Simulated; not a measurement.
# Ge₂P (doublet): one geometry, many settings at a displaced geometry (v2)

What do other methods and options give for Ge₂P (doublet) at this geometry, and how long do they take?

Program: an electronic-structure code, Gaussian basis. Level of theory: the settings change from run to run. These are calculated values, not measurements.

23 further runs of the same task are left out: 4 for a known fault of the program, 12 that didn't finish, 7 set aside as unsound or not needed. Runs told in other sessions of the task aren't counted.

### Step 1. What is computed

The geometry is a PBE0/def2-TZVP stationary point (not a proven minimum) with its atoms shifted at random (size 0.100 Å). No spin-orbit coupling is included. The filled d shell of Ge may be among the frozen orbitals whatever the setting's name suggests.

3 atoms, charge 0, spin multiplicity 2.

Atoms are counted from 1 here; the program's logs count them from 0.

Bond lengths: Ge1–P2 2.174 Å, P2–Ge3 2.199 Å. Angles: Ge1–P2–Ge3 116.6°.

### Step 2. BCCD on ROHF/STO-3G

in.yaml reads:

```yaml
crystal:
  periodic: [false, false, false]
  atoms:
    - {symbol: Ge, position_ang: [0.065346, -0.188626, 1.858357]}
    - {symbol: P, position_ang: [-0.099528, 0.941137, 0.008150]}
    - {symbol: Ge, position_ang: [-0.022907, -0.212676, -1.861832]}
basis:
  gaussian: {orbitals: STO-3G}
magnetization: {spin_polarized: false, initial_magnetization: 1}
correlation: {method: bccd, electrons: outside_noble_gas}
accuracy: high
```

Command:

```sh
> dft run in.yaml --threads 1 --pin off --events-out ev --progress --plain --max-ram 2393MiB
```

What it wrote, cut to the lines that bear on the results:

```text
Functional definition: HF
  name "HF"
  cite "Fock, Z. Phys. 61, 126 (1930) doi:10.1007/BF01340294"
  parent pbe
[...]
639 factors; integrals over basis functions are off by at most 8.0e-9 eV
[...]
mean field -120826.05466807 eV, -4440.2756102102 hartree, gradient 4.2e-8 eV, S^2 0.750000; 20 other end points of the search recorded, 0 dependent functions left out
[...]
determinant -120826.05466807 eV, -4440.2756102102 hartree, with singles and doubles -120830.06733957 eV, -4440.4230731679 hartree
determinant -120825.96050411 eV, -4440.2721497484 hartree, with singles and doubles -120830.06916140 eV, -4440.4231401188 hartree
determinant -120825.92651124 eV, -4440.2709005335 hartree, with singles and doubles -120829.51552055 eV, -4440.4027941929 hartree
determinant -120825.91901679 eV, -4440.2706251178 hartree, with singles and doubles -120830.09757721 eV, -4440.4241843807 hartree
determinant -120825.81456131 eV, -4440.2667864494 hartree, with singles and doubles -120829.43056521 eV, -4440.3996721417 hartree
determinant -120822.91673925 eV, -4440.1602934529 hartree, with singles and doubles -120827.71698102 eV, -4440.3366990843 hartree
determinant -120822.77510394 eV, -4440.1550884514 hartree, with singles and doubles -120826.60544734 eV, -4440.2958509751 hartree
determinant -120822.57155621 eV, -4440.1476082104 hartree, with singles and doubles -120827.68320760 eV, -4440.3354579341 hartree
determinant -120822.43360975 eV, -4440.1425387715 hartree, with singles and doubles -120826.34007687 eV, -4440.2860987902 hartree
determinant -120826.05466807 eV, -4440.2756102102 hartree, with singles and doubles -120830.09694114 eV, -4440.4241610056 hartree
determinant -120825.96050411 eV, -4440.2721497484 hartree, with singles and doubles -120830.09763490 eV, -4440.4241865007 hartree
determinant -120825.91901679 eV, -4440.2706251178 hartree, with singles and doubles -120830.09818090 eV, -4440.4242065659 hartree
[...]
determinant -120825.91590214 eV, -4440.2705106565 hartree, with singles and doubles -120830.10115585 eV, -4440.4243158933 hartree
determinant -120825.91590214 eV, -4440.2705106565 hartree, with singles and doubles -120830.10038227 eV, -4440.4242874649 hartree
unrestricted determinant -120827.05206439 eV, -4440.3122638490 hartree, S^2 1.3100
33 core orbitals not correlated, not the lowest: weight in the atoms' cores, before any rotation towards them, 0.946 or more for the frozen orbitals, at most 0.118 for the correlated occupied ones
reference -120825.91901679 eV, -4440.2706251178 hartree; 7, 6 occupied and 5, 6 virtual orbitals, 639 factors
second order -3.36887657 eV of doubles, -0.17413057 eV of singles
cycle   1  -4.14584089 eV  change    3.3e-2 eV  update   3.4e-2
[...]
cycle  34  -4.14067391 eV  change  -8.6e-10 eV  update   1.3e-9
WARN: the results are in doubt because among natural orbitals full CI differs from the method by -0.149 eV
Total energy: -120830.05969070 eV, -4440.4227920773 hartree
In doubt: among natural orbitals full CI differs from the method by -0.149 eV
```

Wall time 53 s (1 thread of Intel Xeon at 2.80GHz, shared host).

From the report: correlation -4.1407 eV; largest double amplitude 0.19. The program marks this result as in doubt; its last lines say why.

### Step 3. MP2 on ROHF/6-31G

Edit in.yaml of step 2 so:

```diff
@@ -7,5 +7,5 @@
 basis:
-  gaussian: {orbitals: STO-3G}
+  gaussian: {orbitals: 6-31G}
 magnetization: {spin_polarized: false, initial_magnetization: 1}
-correlation: {method: bccd, electrons: outside_noble_gas}
-accuracy: high
+correlation: {method: mp2, electrons: valence}
+output: {forces: true}
```

Launched as before.

What it wrote, cut to the lines that bear on the results:

```text
Functional definition: HF
  name "HF"
  cite "Fock, Z. Phys. 61, 126 (1930) doi:10.1007/BF01340294"
  parent pbe
[...]
640 factors; integrals over basis functions are off by at most 3.3e-4 eV
[...]
mean field -122198.40508728 eV, -4490.7085579035 hartree, gradient 2.2e-6 eV, S^2 0.750000; 18 other end points of the search recorded, 0 dependent functions left out
[...]
23 core orbitals not correlated: weight in the atoms' cores, before any rotation towards them, 1.000 or more for the frozen orbitals, at most 0.000 for the correlated occupied ones
reference -122198.40508728 eV, -4490.7085579035 hartree; 17, 16 occupied and 31, 32 virtual orbitals, 640 factors
second order -12.47656087 eV of doubles, -0.05183603 eV of singles
[...]
Total energy: -122210.93348418 eV, -4491.1689679976 hartree
Atom 0 at     0.065346    -0.188626     1.858357 Å, force     0.083460    -0.487049     1.304923 eV/Å
Atom 1 at    -0.099528     0.941137     0.008150 Å, force    -0.105566     1.002497     0.027173 eV/Å
Atom 2 at    -0.022907    -0.212676    -1.861832 Å, force     0.022106    -0.515448    -1.332096 eV/Å
Dipole moment:     0.022839    -0.229227    -0.059436 e Å
```

Wall time 51 s (1 thread of Intel Xeon at 2.80GHz, shared host).

### Step 4. CASSCF(3,2)/cc-pVDZ

Edit in.yaml of step 3 so:

```diff
@@ -7,5 +7,4 @@
 basis:
-  gaussian: {orbitals: 6-31G}
+  gaussian: {orbitals: cc-pVDZ, fitting: {mean_field: def2-universal-jkfit}}
 magnetization: {spin_polarized: false, initial_magnetization: 1}
-correlation: {method: mp2, electrons: valence}
-output: {forces: true}
+correlation: {active_space: {window: {electrons: 3, orbitals: 2}, states: [{multiplicity: 2, weights: [1, 1]}], root: 0}}
```

The command is unchanged.

What it wrote, cut to the lines that bear on the results:

```text
Functional definition: HF
  name "HF"
  cite "Fock, Z. Phys. 61, 126 (1930) doi:10.1007/BF01340294"
  parent pbe
[...]
660 factors; integrals over basis functions are off by at most 1.2e-2 eV
[...]
mean field -122216.41136399 eV, -4491.3702763676 hartree, gradient 4.0e-6 eV, S^2 0.750000; 19 other end points of the search recorded, 0 dependent functions left out
reference -122216.41136399 eV, -4491.3702763676 hartree; 40, 39 occupied and 32, 33 virtual orbitals, 660 factors
state -122216.33741721 eV, -4491.3675588735 hartree
state -122213.11613399 eV, -4491.2491788988 hartree
Total energy: -122216.33741721 eV, -4491.3675588735 hartree
```

It took 1.8 min on 1 thread of Intel Xeon at 2.80GHz, shared host.

From the report: 2 determinants; active occupations (of the averaged states) 1.50, 1.50.

### Step 5. BCCD on UHF/cc-pVDZ

in.yaml reads:

```yaml
crystal:
  periodic: [false, false, false]
  atoms:
    - {symbol: Ge, position_ang: [0.065346, -0.188626, 1.858357]}
    - {symbol: P, position_ang: [-0.099528, 0.941137, 0.008150]}
    - {symbol: Ge, position_ang: [-0.022907, -0.212676, -1.861832]}
basis:
  gaussian: {orbitals: cc-pVDZ}
magnetization: {spin_polarized: true, initial_magnetization: 1}
correlation: {method: bccd, electrons: outside_noble_gas, diis_vectors: 1}
```

Same command.

What it wrote, cut to the lines that bear on the results:

```text
Functional definition: HF
  name "HF"
  cite "Fock, Z. Phys. 61, 126 (1930) doi:10.1007/BF01340294"
  parent pbe
[...]
850 factors; integrals over basis functions are off by at most 8.1e-4 eV
[...]
mean field -122216.92513246 eV, -4491.3891570107 hartree, gradient 3.9e-6 eV, S^2 1.107293; 15 other end points of the search recorded, 0 dependent functions left out
determinant -122216.92513246 eV, -4491.3891570107 hartree, with singles and doubles -122224.30100792 eV, -4491.6602154342 hartree
determinant -122216.45125346 eV, -4491.3717422788 hartree, with singles and doubles -122223.84232977 eV, -4491.6433593231 hartree
determinant -122216.42420636 eV, -4491.3707483159 hartree, with singles and doubles -122223.88508431 eV, -4491.6449305237 hartree
determinant -122216.39249579 eV, -4491.3695829740 hartree, with singles and doubles -122223.88993070 eV, -4491.6451086252 hartree
[...]
determinant -122216.45125346 eV, -4491.3717422788 hartree, with singles and doubles -122223.86069414 eV, -4491.6440342014 hartree
determinant -122216.42420636 eV, -4491.3707483159 hartree, with singles and doubles -122223.89820501 eV, -4491.6454127003 hartree
determinant -122216.39249579 eV, -4491.3695829740 hartree, with singles and doubles -122223.89616345 eV, -4491.6453376744 hartree
determinant -122216.31439689 eV, -4491.3667128923 hartree, with singles and doubles -122223.83234333 eV, -4491.6429923281 hartree
33 core orbitals not correlated: weight in the atoms' cores, before any rotation towards them, 1.000 or more for the frozen orbitals, at most 0.001 for the correlated occupied ones
reference -122216.92513246 eV, -4491.3891570107 hartree; 7, 6 occupied and 32, 33 virtual orbitals, 850 factors
second order -6.21144842 eV of doubles, -0.00000000 eV of singles
cycle   1  -7.33442271 eV  change    4.9e-2 eV  update   3.1e-2
[...]
cycle  26  -7.33364237 eV  change    4.4e-7 eV  update   1.3e-5
Total energy: -122224.25877483 eV, -4491.6586633970 hartree
```

Run time: 2 min. Hardware: 1 thread of Intel Xeon at 2.80GHz, shared host; peak memory 0.28 GiB.

From the report: ⟨S²⟩ of the determinant 1.107 (pure doublet: 0.75); correlation -7.3336 eV; largest double amplitude 0.10.

### Step 6. CCSD(T) on ROHF/STO-3G

in.yaml reads:

```yaml
crystal:
  periodic: [false, false, false]
  atoms:
    - {symbol: Ge, position_ang: [0.065346, -0.188626, 1.858357]}
    - {symbol: P, position_ang: [-0.099528, 0.941137, 0.008150]}
    - {symbol: Ge, position_ang: [-0.022907, -0.212676, -1.861832]}
basis:
  gaussian: {orbitals: STO-3G}
magnetization: {spin_polarized: false, initial_magnetization: 1}
correlation: {method: ccsd_t, electrons: outside_noble_gas}
```

Launched as before.

What it wrote, cut to the lines that bear on the results:

```text
Functional definition: HF
  name "HF"
  cite "Fock, Z. Phys. 61, 126 (1930) doi:10.1007/BF01340294"
  parent pbe
[...]
443 factors; integrals over basis functions are off by at most 1.6e-5 eV
[...]
mean field -120826.05448886 eV, -4440.2756036245 hartree, gradient 5.4e-6 eV, S^2 0.750000; 20 other end points of the search recorded, 0 dependent functions left out
[...]
determinant -120826.05448886 eV, -4440.2756036245 hartree, with singles and doubles -120830.06715192 eV, -4440.4230662720 hartree
determinant -120825.96033665 eV, -4440.2721435944 hartree, with singles and doubles -120830.06897166 eV, -4440.4231331461 hartree
determinant -120825.92633730 eV, -4440.2708941416 hartree, with singles and doubles -120829.51533312 eV, -4440.4027873051 hartree
determinant -120825.91884412 eV, -4440.2706187719 hartree, with singles and doubles -120830.09738952 eV, -4440.4241774833 hartree
[...]
determinant -120825.91884412 eV, -4440.2706187719 hartree, with singles and doubles -120830.09799205 eV, -4440.4241996259 hartree
[...]
determinant -120825.91572692 eV, -4440.2705042171 hartree, with singles and doubles -120830.10096821 eV, -4440.4243089975 hartree
determinant -120825.91572692 eV, -4440.2705042171 hartree, with singles and doubles -120830.10019533 eV, -4440.4242805950 hartree
unrestricted determinant -120827.05188013 eV, -4440.3122570775 hartree, S^2 1.3100
33 core orbitals not correlated, not the lowest: weight in the atoms' cores, before any rotation towards them, 0.946 or more for the frozen orbitals, at most 0.118 for the correlated occupied ones
reference -120825.91884411 eV, -4440.2706187719 hartree; 7, 6 occupied and 5, 6 virtual orbitals, 443 factors
second order -3.36886395 eV of doubles, -0.17413107 eV of singles
cycle   1  -4.17914901 eV  change   -1.1e-6 eV  update   3.9e-6
perturbative correction -0.19401595 eV, -0.0071299547 hartree
Total energy: -120830.29200907 eV, -4440.4313296198 hartree
```

Run time: 48 s. Hardware: 1 thread of Intel Xeon at 2.80GHz, shared host.

From the report: correlation -4.3732 eV; T1 0.054; largest double amplitude 0.21.

### Step 7. The runs in one table

 † marks a result that the program doubts.

```
                                          level         correlated  functions   energy (eV)     time
                          BCCD on ROHF/STO-3G †  outside noble gas         45  -120830.0597     53 s
                              MP2 on ROHF/6-31G            valence         71  -122210.9335     51 s
CASSCF(3,2)/cc-pVDZ (lowest root of an average)                            72  -122216.3374  1.8 min
                            BCCD on UHF/cc-pVDZ  outside noble gas         72  -122224.2588    2 min
                         CCSD(T) on ROHF/STO-3G  outside noble gas         45  -120830.2920     48 s
```

### Step 8. Outcome

| quantity | value |
| --- | --- |
| runs | 5 |
| quickest | CCSD(T) on ROHF/STO-3G, 48 s |
| slowest | BCCD on UHF/cc-pVDZ, 2 min |

What this shows: Total energies in different bases, with other cores or another treatment of relativity can't be set against each other. «valence» and «outside noble gas» are the program's key words; the logs give how many orbitals each freezes, and for Ga to Kr the 3d shell needn't follow the word's plain sense. BCCD on UHF/cc-pVDZ took 3 times as long as CCSD(T) on ROHF/STO-3G; the jobs differ in more than the method.
